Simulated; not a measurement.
**H₂ on a Ti(111) slab cut from the Im-3m phase: a line through a two-coordinate scan**

Aim: follow the energy of H₂ on a Ti(111) slab cut from the Im-3m phase (6 atoms of substrate and one adsorbate in a 1 × 1 cell) along one coordinate, distance H7-H8, with the other held at height of the H2 axis above the plane of Ti6 = 1.73 Å.

Computed with an electronic-structure code (DFT PBE, scalar-relativistic, plane waves, PAW, unless a step's input says otherwise).

23 further runs of the same task are left out: 23 set aside as unsound or not needed. Runs told in other sessions of the task aren't counted.

## Step 1: The starting structure

It takes space group Cm (No. 8, monoclinic). Conventional cell: a = 7.974 Å, b = 4.604 Å, c = 22.497 Å, α = 90.00°, β = 90.00°, γ = 90.00°. Ti (site symmetry m) has 4 Ti at 2.71 to 2.82 Å in its first shell of neighbours. Ti (site symmetry m) is surrounded by 7 Ti at 2.49 to 2.82 Å. Ti (site symmetry m) has 7 Ti at 2.62 to 2.82 Å in its first shell of neighbours. Ti (site symmetry m) has 7 Ti at 2.71 to 2.78 Å in its first shell of neighbours. Ti (site symmetry m) is surrounded by 7 Ti at 2.49 to 2.86 Å and 2 H at 2.82 Å. Around Ti (site symmetry m) lie 4 Ti at 2.62 to 2.86 Å and 1 H at 2.86 Å. H (site symmetry m) is surrounded by 1 H at 0.75 Å.

As a file:

```cif
data_structure
_symmetry_space_group_name_H-M 'Cm'
_symmetry_Int_Tables_number 8
_cell_length_a 7.9739
_cell_length_b 4.6037
_cell_length_c 22.4968
_cell_angle_alpha 90.000
_cell_angle_beta 90.000
_cell_angle_gamma 90.000
_cell_volume 825.85
loop_
_atom_site_label
_atom_site_type_symbol
_atom_site_symmetry_multiplicity
_atom_site_Wyckoff_symbol
_atom_site_fract_x
_atom_site_fract_y
_atom_site_fract_z
_atom_site_occupancy
Ti1 Ti 2 a 0.16667 0.50000 0.17780 1
Ti2 Ti 2 a 0.83333 0.50000 0.21957 1
Ti3 Ti 2 a 0.00000 0.00000 0.26135 1
Ti4 Ti 2 a 0.16667 0.50000 0.29805 1
Ti5 Ti 2 a 0.83333 0.50000 0.33046 1
Ti6 Ti 2 a 0.00000 0.00000 0.37769 1
H1 H 2 a 0.78630 0.50000 0.45459 1
H2 H 2 a 0.88036 0.50000 0.45459 1
```

This is the geometry of the first run shown, built on a cell relaxed beforehand with the same method.

## Step 2: The scan

Atoms count from 1 in the order of the input.

H2 lies flat over one site of a rigid substrate while its bond length and height are varied.

First coordinate, distance H7-H8: 8 values from 0.650 to 2.650 Å. Second coordinate, height of the H2 axis above the plane of Ti6: 9 values from 0.45 to 3.60 Å.

Nothing else is relaxed. Points are written as (first, second).

## Step 3: The run at (0.750 Å, 1.73 Å)

A dipole layer in the vacuum cancels the field that periodic copies would set up if the slab's two faces differ.

The input, input.yaml:

```yaml
crystal:
  lattice:
    - [4.6037402166, 0.0, 0.0]
    - [-2.3018701083, 3.98695598, 0.0]
    - [0.0, 0.0, 22.4968207969]
  atoms:
    - { symbol: Ti, position: [0.6666666667, 0.3333333333, 0.177802901] }
    - { symbol: Ti, position: [0.3333333333, 0.6666666667, 0.2195747826] }
    - { symbol: Ti, position: [0.0, 0.0, 0.2613466643] }
    - { symbol: Ti, position: [0.6666666667, 0.3333333333, 0.2980472831] }
    - { symbol: Ti, position: [0.3333333333, 0.6666666667, 0.3304570154] }
    - { symbol: Ti, position: [0.0, 0.0, 0.3776898467] }
    - { symbol: H, position: [0.2863049736, 0.7136950264, 0.4545896013] }
    - { symbol: H, position: [0.380361693, 0.619638307, 0.4545896013] }
basis:
  ecutwfc: 420
kpoints:
  mp_grid: { grid: [6, 6, 1] }
hamiltonian:
  xc: pbe
  pseudopotentials: { kind: paw, paw: { folder: soft_1 } }
scf:
  occupations: { method: gaussian, width: 0.1 }
output:
  forces: true
  eigenvalues: true
  write_density: true
  write_potential: true
  elf: true
  volumetric_format: npy
efield:
  axis: 3
  dipole_correction: true
  ramp_width: 0.04
```

The run is started by

```console
dft run input.yaml --threads 1 --pin off --max-ram 3072MiB --backend cpu --events-out ev --progress --plain --runs-dir out
```

The program printed:

```text
Warning: RAYON_NUM_THREADS=1 ignored (pool sized by the plan → 1); use --threads N
Engine: dft, x86_64-unknown-linux-gnu
Pseudopotentials: kind: paw
Pseudopotential: Ti, paw, valence charge 12, recommended cutoff 420 eV (normal), <dir>
Pseudopotential: H, paw, valence charge 1, recommended cutoff 420 eV (normal), <dir>
Functional definition: PBE
  parameter kappa = 0.804
  parameter beta = 0.06672455060314922
  exchange = pbe_x(kappa = kappa, mu = beta*pi^2/3)
  correlation = pbe_c(beta = beta)
Crystal: 8 atoms, lattice volume = 412.927 Å³
Basis set: ecut = 420 eV, 8133 PW (Γ), exchange–correlation on 64×64×320 points (8 copies of the dense FFT grid, shifted against one another)
Bands: 45, of which v1, the nominal top of the filled ones, is band 37 counted from 1 (36 counted from 0)
Symmetry: 2 space group operations
Space group: Cm (ITA 8), of the structure as read, at distance tolerance 7.4e-5 Å
k-points: 13 of 36 (time reversal used)
Non-local potential: Ti, projectors of the file, l = 0: 3, l = 1: 2, l = 2: 3, l = 3: 1
Non-local potential: H, projectors of the file, l = 0: 2, l = 1: 1
PAW form: soft (Blöchl's): semilocal exchange-correlation on the pseudo side does not see the compensation charge
PAW one-centre angular grid: Ti, 590 points (default); XC on 64 Gauss nodes
PAW one-centre angular grid: H, 110 points (default); XC on 64 Gauss nodes
Initial density: superposition of atomic densities (neutral atoms: chi_scale 0, normalization atom)
Initial wavefunctions: pseudopotential atomic-orbital guess
Functional: x = pbe(κ = 0.804, μ = 0.2195149727645171), c = pbe(β = 0.06672455060314922)
SCF iter   1: F=—  HF=-15034.603232 eV  |F-HF|=—  |Δ(HF+E_count)|=         —  Δρ=6.55e-2  dr2=1.01e2  ethr=3.10e-3  p=-0.000 e·Å  D=-1.23e-6 V/Å  ΔV_dip=0.00 eV  dr2_dipole=1.05e-1  V_vac-E_F(+/−)=8.05/8.05 eV  ⟨swp⟩=8.9  Hψ=2869  notcnv=0
efield: sawtooth ramp at fractional position 0.7962 (placed from the atoms, in the widest stretch of the axis that holds none; the zero of the levels goes with the place), width 0.0400; the density the first Hamiltonian is built on has a dipole p = -0.000 e·Å; the dipole correction subtracts the counter field D = -1.23e-6 V/Å, which shifts the + side's vacuum level by +0.00 eV against the − side's; the planar-averaged density in the ramp window peaks in size at 2.3e-6 e/Å³
preconditioner: auto → LDOS  [metal: Δε(μ)=0.051 eV  Ē_g=3.201 eV  σ=0.100 eV  W_gap=0.27  n_scr=68 (ndim 8)  ℏωp=9.3 eV  f_vac=0.593  D(μ)=13.77/eV (n_scr^D=94)  β→1.0]
SCF iter   2: F=—  HF=-15029.917246 eV  |F-HF|=—  |Δ(HF+E_count)|=    4.69e0  Δρ=9.41e-2  dr2=1.69e2  ethr=3.10e-3  p=0.029 e·Å  D=1.26e-2 V/Å  ΔV_dip=-0.28 eV  dr2_dipole=5.83e0  V_vac-E_F(+/−)=1.25/1.54 eV  ⟨swp⟩=11.2  Hψ=3104  notcnv=0  defer=31
SCF iter   3: F=—  HF=-15024.336087 eV  |F-HF|=—  |Δ(HF+E_count)|=    5.58e0  Δρ=1.76e-2  dr2=3.97e0  ethr=3.10e-3  p=0.024 e·Å  D=1.07e-2 V/Å  ΔV_dip=-0.24 eV  dr2_dipole=3.60e-1  V_vac-E_F(+/−)=3.97/4.21 eV  ⟨swp⟩=7.2  Hψ=1911  notcnv=0  defer=10
SCF iter   4: F=—  HF=-15024.271175 eV  |F-HF|=—  |Δ(HF+E_count)|=   6.49e-2  Δρ=6.22e-3  dr2=5.26e-1  ethr=3.10e-3  p=0.056 e·Å  D=2.44e-2 V/Å  ΔV_dip=-0.55 eV  dr2_dipole=1.58e-2  V_vac-E_F(+/−)=3.17/3.72 eV  ⟨swp⟩=4.3  Hψ=917  notcnv=0  defer=13
SCF iter   5: F=—  HF=-15024.258092 eV  |F-HF|=—  |Δ(HF+E_count)|=   1.31e-2  Δρ=2.45e-3  dr2=4.62e-2  ethr=7.11e-4  p=0.065 e·Å  D=2.84e-2 V/Å  ΔV_dip=-0.64 eV  dr2_dipole=1.76e-3  V_vac-E_F(+/−)=2.82/3.46 eV  ⟨swp⟩=3.5  Hψ=863  notcnv=0  defer=13
SCF iter   6: F=—  HF=-15024.261018 eV  |F-HF|=—  |Δ(HF+E_count)|=   2.93e-3  Δρ=1.61e-3  dr2=2.93e-2  ethr=6.24e-5  p=0.067 e·Å  D=2.94e-2 V/Å  ΔV_dip=-0.66 eV  dr2_dipole=1.24e-3  V_vac-E_F(+/−)=2.85/3.52 eV  ⟨swp⟩=2.2  Hψ=913  notcnv=0  defer=11
SCF iter   7: F=—  HF=-15024.261724 eV  |F-HF|=—  |Δ(HF+E_count)|=   7.06e-4  Δρ=1.32e-3  dr2=2.33e-2  ethr=3.96e-5  p=0.067 e·Å  D=2.93e-2 V/Å  ΔV_dip=-0.66 eV  dr2_dipole=2.31e-4  V_vac-E_F(+/−)=2.86/3.52 eV  ⟨swp⟩=1.0  Hψ=574  notcnv=0  defer=11
SCF iter   8: F=—  HF=-15024.261409 eV  |F-HF|=—  |Δ(HF+E_count)|=   3.15e-4  Δρ=7.82e-4  dr2=8.55e-3  ethr=3.15e-5  p=0.067 e·Å  D=2.93e-2 V/Å  ΔV_dip=-0.66 eV  dr2_dipole=7.75e-5  V_vac-E_F(+/−)=2.84/3.50 eV  ⟨swp⟩=1.0  Hψ=574  notcnv=0  defer=11
SCF iter   9: F=—  HF=-15024.261315 eV  |F-HF|=—  |Δ(HF+E_count)|=   9.33e-5  Δρ=1.41e-4  dr2=2.11e-4  ethr=1.16e-5  p=0.066 e·Å  D=2.91e-2 V/Å  ΔV_dip=-0.65 eV  dr2_dipole=7.24e-6  V_vac-E_F(+/−)=2.82/3.47 eV  ⟨swp⟩=1.8  Hψ=601  notcnv=0  defer=11
SCF iter  10: F=—  HF=-15024.261383 eV  |F-HF|=—  |Δ(HF+E_count)|=   6.78e-5  Δρ=6.45e-5  dr2=6.17e-5  ethr=2.85e-7  p=0.065 e·Å  D=2.86e-2 V/Å  ΔV_dip=-0.64 eV  dr2_dipole=1.28e-8  V_vac-E_F(+/−)=2.82/3.46 eV  ⟨swp⟩=3.1  Hψ=875  notcnv=0  defer=11
SCF iter  11: F=—  HF=-15024.261499 eV  |F-HF|=—  |Δ(HF+E_count)|=   1.16e-4  Δρ=2.13e-5  dr2=3.86e-6  ethr=8.33e-8  p=0.065 e·Å  D=2.85e-2 V/Å  ΔV_dip=-0.64 eV  dr2_dipole=1.99e-7  V_vac-E_F(+/−)=2.82/3.46 eV  ⟨swp⟩=2.0  Hψ=685  notcnv=0  defer=11
SCF iter  12: F=—  HF=-15024.261500 eV  |F-HF|=—  |Δ(HF+E_count)|=   1.50e-6  Δρ=1.57e-5  dr2=2.46e-6  ethr=5.22e-9  p=0.065 e·Å  D=2.85e-2 V/Å  ΔV_dip=-0.64 eV  dr2_dipole=8.78e-8  V_vac-E_F(+/−)=2.82/3.46 eV  ⟨swp⟩=2.5  Hψ=755  notcnv=0  defer=11
SCF iter  13: F=—  HF=-15024.261503 eV  |F-HF|=—  |Δ(HF+E_count)|=   2.27e-6  Δρ=7.82e-6  dr2=2.40e-7  ethr=3.33e-9  p=0.065 e·Å  D=2.84e-2 V/Å  ΔV_dip=-0.64 eV  dr2_dipole=2.22e-9  V_vac-E_F(+/−)=2.82/3.46 eV  ⟨swp⟩=2.0  Hψ=622  notcnv=0  defer=11
SCF iter  14: F=-15024.261504 eV  HF=-15024.261503 eV  |F-HF|=5.54e-7  |Δ(HF+E_count)|=   7.31e-7  Δρ=4.12e-6  dr2=9.93e-8  ethr=1.35e-10  p=0.065 e·Å  D=2.84e-2 V/Å  ΔV_dip=-0.64 eV  dr2_dipole=2.44e-11  V_vac-E_F(+/−)=2.82/3.46 eV  ⟨swp⟩=30.6  Hψ=5841  notcnv=0
SCF 1 converged in 14 iterations: F = -15024.261504 eV  dr2 = 9.93e-8
WARN: The input density's exchange-correlation potential varies sharply where the density is thin. Do not read a vacuum level from v_tot or v_xc, or from such a field of the output density. On a cell that repeats whose density bears no net charge and no dipole along the vacuum's axis use v_es (v_loc + v_h of the components); under efield.dipole_correction with no amplitude use v_es + v_field, which holds any external_charges[].barrier, or the levels of the report's work_function block, which leave it out; under a non-zero efield.amplitude the vacuum is tilted and has no level; on a cell that repeats and bears such a dipole with no correction it is tilted too, and efield.dipole_correction with no amplitude gives each side of its ramp a level where efield: is served; in a cell that repeats whose density bears a net charge (total_charge, or a fill off its count) it is curved and has none; of a slab under crystal.periodic whose density bears no net charge use v_es, which has a level on each side, short of where the two are joined; of another it falls or rises all the way out and has none; of a slab beside external_charges read slab_vacuum_level instead, which it has where they leave it neutral. The grid or the basis barely resolves most such structure, and the values can differ between equally converged runs; as a rule a tighter scf.convergence.dr2_threshold does not remove it. Where the density itself ripples (under the LDA too) a higher basis.ecutwfc lessens it. The files hold the spikes' plane waves up to the density's cutoff. Files: v_tot and the like, and their columns of v_z.tsv (output.write_potential); v_xc and the like, and their columns of v_comp_z.tsv (output.write_potential_components); where files of the output density stand in their place, no point of their own thin density is over the threshold below, and this is of outcome.potential() and, of a run that writes arrays (npy), the arrays of these names. Measured: with its Gaussian average of σ = 0.25 Å subtracted twice, the exchange-correlation potential is over 0.1 eV at 6763 of the grid points where the equally averaged density (valence and model cores) is under 1e-3 e/Å³, and 0.517 eV at the most among them, at an averaged density of 2.4e-6 e/Å³. See output.write_potential in the manual, Limitations
SCF converged after 14 iterations
Free energy (F): -15024.261504 eV
Harris-Foulkes:  -15024.261503 eV  (|F-HF|=5.54e-7)
Internal energy: -15024.185375 eV  (E = F + TS)
E sigma→0 (E₀):  -15024.223439 eV
Entropy (-TS):   -0.076129 eV (-9.516 meV/atom)
Fermi energy:    1.173263 eV
Dipole field:    D = 0.028438 V/Å  (p = 0.064896 e·Å, saw-weighted, corrected)
Work function:   Φ+ = 2.8206 eV   Φ− = 3.4603 eV
Levels:          The Fermi level and band energies are counted from a zero that moves with the ramp; work functions are not
--- Per-component energies (eV) ---
  E_band       = -1819.709176
  E_kinetic    = 1714.322086
  E_local      = -62196.949260  (includes V_loc(G=0)·N_el)
  E_nonlocal   = 369.807281
  E_hartree    = 30115.127203
  E_xc         = -709.338998
  E_vxc        = -888.274349  (∫ρ·V_xc dr)
  E_paw        = -6257.575392  (= ΣΔE_a)
  E_vpaw       = -1050.521621  (= ΣTr[D̂ρ^β])
  E_aug_tail   = -0.002392  (compensation charges beyond the density's cutoff)
  E_efield     = 0.000923  (sawtooth field / dipole correction)
  E_vefield    = 1.607885  (∫n·V_field dr)
  E_ewald      = 21940.423175
  E_smearing   = -0.076129  (= −TS)
  E_closure    = -0.000000  (closes the sum)
  Σ components = -15024.261504   (vs F -15024.261504, Δ=0.00e0)
--- Forces (eV/Å), atoms counted from 1 ---
  atom   1  Ti     0.00729009    -0.00420893     0.09363301
  atom   2  Ti    -0.00739607     0.00427012     0.43484034
  atom   3  Ti    -0.00869396     0.00501946    -0.38371164
  atom   4  Ti    -0.00121816     0.00070331     0.00935313
  atom   5  Ti    -0.00153584     0.00088672     0.24799356
  atom   6  Ti    -0.05198945     0.03001613    -0.46306926
  atom   7  H     -0.59868737     0.34565231     0.03852910
  atom   8  H      0.66222509    -0.38233584     0.02241763
  max |Σ_I F_I| component: 1.41e-5 eV/Å
--- Band table (eV; the first three rows and the last of 13) ---
  k-point 0: bands = ["-55.8516", "-55.7816", "-55.2673", "-55.1486", "-55.1053", "-54.9817", "-32.1838", "-32.1459", "-32.1435", "-32.1424", "-32.0831", "-32.0790", "-31.7291", "-31.6805", "-31.6784", "-31.5503", "-31.5496", "-31.4081", "-31.3825", "-31.2660", "-31.2654", "-31.1654", "-31.1636", "-31.0677", "-7.1642", "-3.8431", "-1.8149", "-0.6275", "-0.6237", "0.1781", "0.2478", "0.2506", "0.5447", "0.7099", "0.7111", "0.8784", "0.9230", "1.0114", "1.1761", "1.1833", "1.7164", "2.0189", "2.0286", "2.2481", "2.8753"]
  k-point 1: bands = ["-55.8511", "-55.7810", "-55.2575", "-55.1517", "-55.1110", "-54.9841", "-32.1870", "-32.1519", "-32.1476", "-32.1407", "-32.0881", "-32.0811", "-31.7523", "-31.7124", "-31.6665", "-31.5080", "-31.5029", "-31.4122", "-31.3831", "-31.2654", "-31.2576", "-31.1978", "-31.1651", "-31.0657", "-7.1213", "-3.5504", "-1.6344", "-0.5736", "-0.4687", "-0.0662", "0.0036", "0.3116", "0.4317", "0.5934", "0.7528", "0.9925", "1.0164", "1.0975", "1.2897", "1.4092", "1.7459", "1.9671", "2.1528", "2.4290", "2.7195"]
  k-point 2: bands = ["-55.8500", "-55.7799", "-55.2322", "-55.1626", "-55.1234", "-54.9889", "-32.1931", "-32.1619", "-32.1569", "-32.1381", "-32.0982", "-32.0815", "-31.7822", "-31.7508", "-31.6083", "-31.4805", "-31.4489", "-31.4345", "-31.3364", "-31.3110", "-31.2637", "-31.2140", "-31.1665", "-31.0610", "-7.0345", "-2.7353", "-1.1909", "-0.6462", "-0.5536", "-0.2566", "-0.0495", "0.2453", "0.4886", "0.5041", "0.7743", "1.0443", "1.0973", "1.2369", "1.4552", "1.6315", "1.8571", "1.9498", "2.1165", "2.3368", "2.5390"]
  k-point 12: bands = ["-55.8495", "-55.7794", "-55.2106", "-55.1771", "-55.1295", "-54.9913", "-32.1976", "-32.1667", "-32.1611", "-32.1369", "-32.1001", "-32.0824", "-31.7889", "-31.7629", "-31.5547", "-31.4971", "-31.4482", "-31.4239", "-31.3878", "-31.2633", "-31.2621", "-31.2303", "-31.1664", "-31.0580", "-6.9713", "-1.6700", "-1.5601", "-0.9054", "-0.7438", "-0.3769", "0.2114", "0.3675", "0.5106", "0.7960", "0.8473", "0.9113", "1.0815", "1.2026", "1.4084", "1.5512", "1.6235", "1.8896", "2.1012", "2.1934", "2.3476"]
```

Wall time 40 s (1 thread of Intel Xeon Platinum 8488C (Sapphire Rapids), shared host); peak memory 0.63 GiB.

Read from this run: work function 2.82 eV (top face), 3.46 eV (bottom face); dipole along +c 0.065 e·Å per cell.

The maps below are laid out on this run's own conventional cell (a, b, c = 7.974, 4.604, 22.497 Å).

Density in a lattice plane of the grid's cell (edges 7.97 and 22.50 Å, at 0.000 of the third edge), which holds Ti and H.

Ten even steps from ' ' (0.00 e/Å³) to '@' (10.19 e/Å³):
```
                
                
                
                
                
                
                
                
                
                
      ..        
++              
--  ..==        
      ..  %%::  
@@    ..        
    ..==  --    
          ::    
                
                
                
```
Columns run along the first of these edges and rows up along the second, over one cell in 8 and 20 even steps from the bottom left corner. Atoms in the plane (fractional): Ti at (0.67, 0.18), Ti at (0.33, 0.22), Ti at (0.00, 0.26), Ti at (0.67, 0.30), Ti at (0.33, 0.33), Ti at (0.00, 0.38), H at (0.29, 0.45), H at (0.38, 0.45).

ELF in the same plane.

Ten even steps from ' ' (0.00) to '@' (1.00):
```
                
                
                
                
                
                
                
                
                
    @@@@..      
..  @@@@::..    
##  ..  ======..
**::==##::  ....
::::::==::##++--
**..::====..::..
..--==##::**--==
====----::**----
....::--..    ..
                
                
```
Columns run along the first of these edges and rows up along the second, over one cell in 8 and 20 even steps from the bottom left corner. Atoms in the plane (fractional): Ti at (0.67, 0.18), Ti at (0.33, 0.22), Ti at (0.00, 0.26), Ti at (0.67, 0.30), Ti at (0.33, 0.33), Ti at (0.00, 0.38), H at (0.29, 0.45), H at (0.38, 0.45).

Both are smooth fields of the valence electrons: close to the nuclei they are not physical.

The highest ELF values outside the cores: 1.00 at H; 0.66 between the atoms, 1.7 Å from Ti; 0.65 on the Ti–Ti line, 1.7 Å from Ti.

## Step 4: The run at (0.919 Å, 1.73 Å)

input.yaml: that of step 3 with these lines changed.

```diff
@@ -12,4 +12,4 @@
     - { symbol: Ti, position: [0.0, 0.0, 0.3776898467] }
-    - { symbol: H, position: [0.2863049736, 0.7136950264, 0.4545896013] }
-    - { symbol: H, position: [0.380361693, 0.619638307, 0.4545896013] }
+    - { symbol: H, position: [0.2757079166, 0.7242920834, 0.4545896013] }
+    - { symbol: H, position: [0.3909587501, 0.6090412499, 0.4545896013] }
 basis:
@@ -26,6 +26,2 @@
   eigenvalues: true
-  write_density: true
-  write_potential: true
-  elf: true
-  volumetric_format: npy
 efield:
```

The run is started by

```console
dft run input.yaml --threads 1 --pin off --max-ram 3072MiB --backend cpu --events-out ev --progress --plain --runs-dir out
```

The program printed, shortened:

```text
[...]
SCF converged after 15 iterations
Free energy (F): -15024.065499 eV
[...]
E sigma→0 (E₀):  -15024.026128 eV
Entropy (-TS):   -0.078741 eV (-9.843 meV/atom)
Fermi energy:    1.065730 eV
Dipole field:    D = 0.015487 V/Å  (p = 0.035340 e·Å, saw-weighted, corrected)
Work function:   Φ+ = 3.1151 eV   Φ− = 3.4635 eV
Levels:          The Fermi level and band energies are counted from a zero that moves with the ramp; work functions are not
[...]
--- Forces (eV/Å), atoms counted from 1 ---
  atom   1  Ti     0.01310339    -0.00756525     0.09136294
  atom   2  Ti    -0.01240754     0.00716350     0.40167567
  atom   3  Ti    -0.01333465     0.00769876    -0.37818798
  atom   4  Ti    -0.00424504     0.00245088    -0.02227206
  atom   5  Ti    -0.00320854     0.00185245     0.45947187
  atom   6  Ti    -0.04654631     0.02687352    -0.29782664
  atom   7  H      2.08970734    -1.20649310    -0.11250372
  atom   8  H     -2.02306653     1.16801801    -0.14171034
[...]
--- Band table (eV; the first three rows and the last of 13) ---
[...]
```

It took 33 s on 1 thread of Intel Xeon Platinum 8488C (Sapphire Rapids), shared host; peak memory 0.61 GiB.

Read from this run: work function 3.12 eV (top face), 3.46 eV (bottom face); dipole along +c 0.035 e·Å per cell.

## Step 5: Grid point (1.181 Å, 1.73 Å)

input.yaml: that of step 4 with these lines changed.

```diff
@@ -12,4 +12,4 @@
     - { symbol: Ti, position: [0.0, 0.0, 0.3776898467] }
-    - { symbol: H, position: [0.2757079166, 0.7242920834, 0.4545896013] }
-    - { symbol: H, position: [0.3909587501, 0.6090412499, 0.4545896013] }
+    - { symbol: H, position: [0.2592793429, 0.7407206571, 0.4545896013] }
+    - { symbol: H, position: [0.4073873238, 0.5926126762, 0.4545896013] }
 basis:
```

The run is started by

```console
dft run input.yaml --threads 1 --pin off --max-ram 3072MiB --backend cpu --events-out ev --progress --plain --runs-dir out
```

The program printed, shortened:

```text
Warning: RAYON_NUM_THREADS=1 ignored (pool sized by the plan → 1); use --threads N
[...]
[... 4 set-up lines as earlier in the session ...]
[...]
Crystal: 8 atoms, lattice volume = 412.927 Å³
Basis set: ecut = 420 eV, 8133 PW (Γ), exchange–correlation on 64×64×320 points (8 copies of the dense FFT grid, shifted against one another)
Bands: 45, of which v1, the nominal top of the filled ones, is band 37 counted from 1 (36 counted from 0)
[... 2 set-up lines as earlier in the session ...]
k-points: 13 of 36 (time reversal used)
[...]
SCF converged after 15 iterations
Free energy (F): -15023.348947 eV
[...]
E sigma→0 (E₀):  -15023.307466 eV
Entropy (-TS):   -0.082962 eV (-10.370 meV/atom)
Fermi energy:    0.800091 eV
Dipole field:    D = -0.015190 V/Å  (p = -0.034664 e·Å, saw-weighted, corrected)
Work function:   Φ+ = 3.8063 eV   Φ− = 3.4646 eV
Levels:          The Fermi level and band energies are counted from a zero that moves with the ramp; work functions are not
[...]
--- Forces (eV/Å), atoms counted from 1 ---
  atom   1  Ti     0.02141848    -0.01236596     0.08430989
  atom   2  Ti    -0.02089292     0.01206253     0.33951222
  atom   3  Ti    -0.02130692     0.01230155    -0.39221862
  atom   4  Ti    -0.01327678     0.00766535    -0.09899478
  atom   5  Ti    -0.00657547     0.00379635     0.87177772
  atom   6  Ti     0.02539671    -0.01466280     0.14014289
  atom   7  H      2.27280402    -1.31220401    -0.44234678
  atom   8  H     -2.25756550     1.30340605    -0.50220970
[...]
--- Band table (eV; the first three rows and the last of 13) ---
[...]
```

It took 32 s on 1 thread of Intel Xeon Platinum 8488C (Sapphire Rapids), shared host; peak memory 0.62 GiB.

This gives work function 3.81 eV (top face), 3.46 eV (bottom face); dipole along +c -0.035 e·Å per cell.

[end of part 1 of 2]
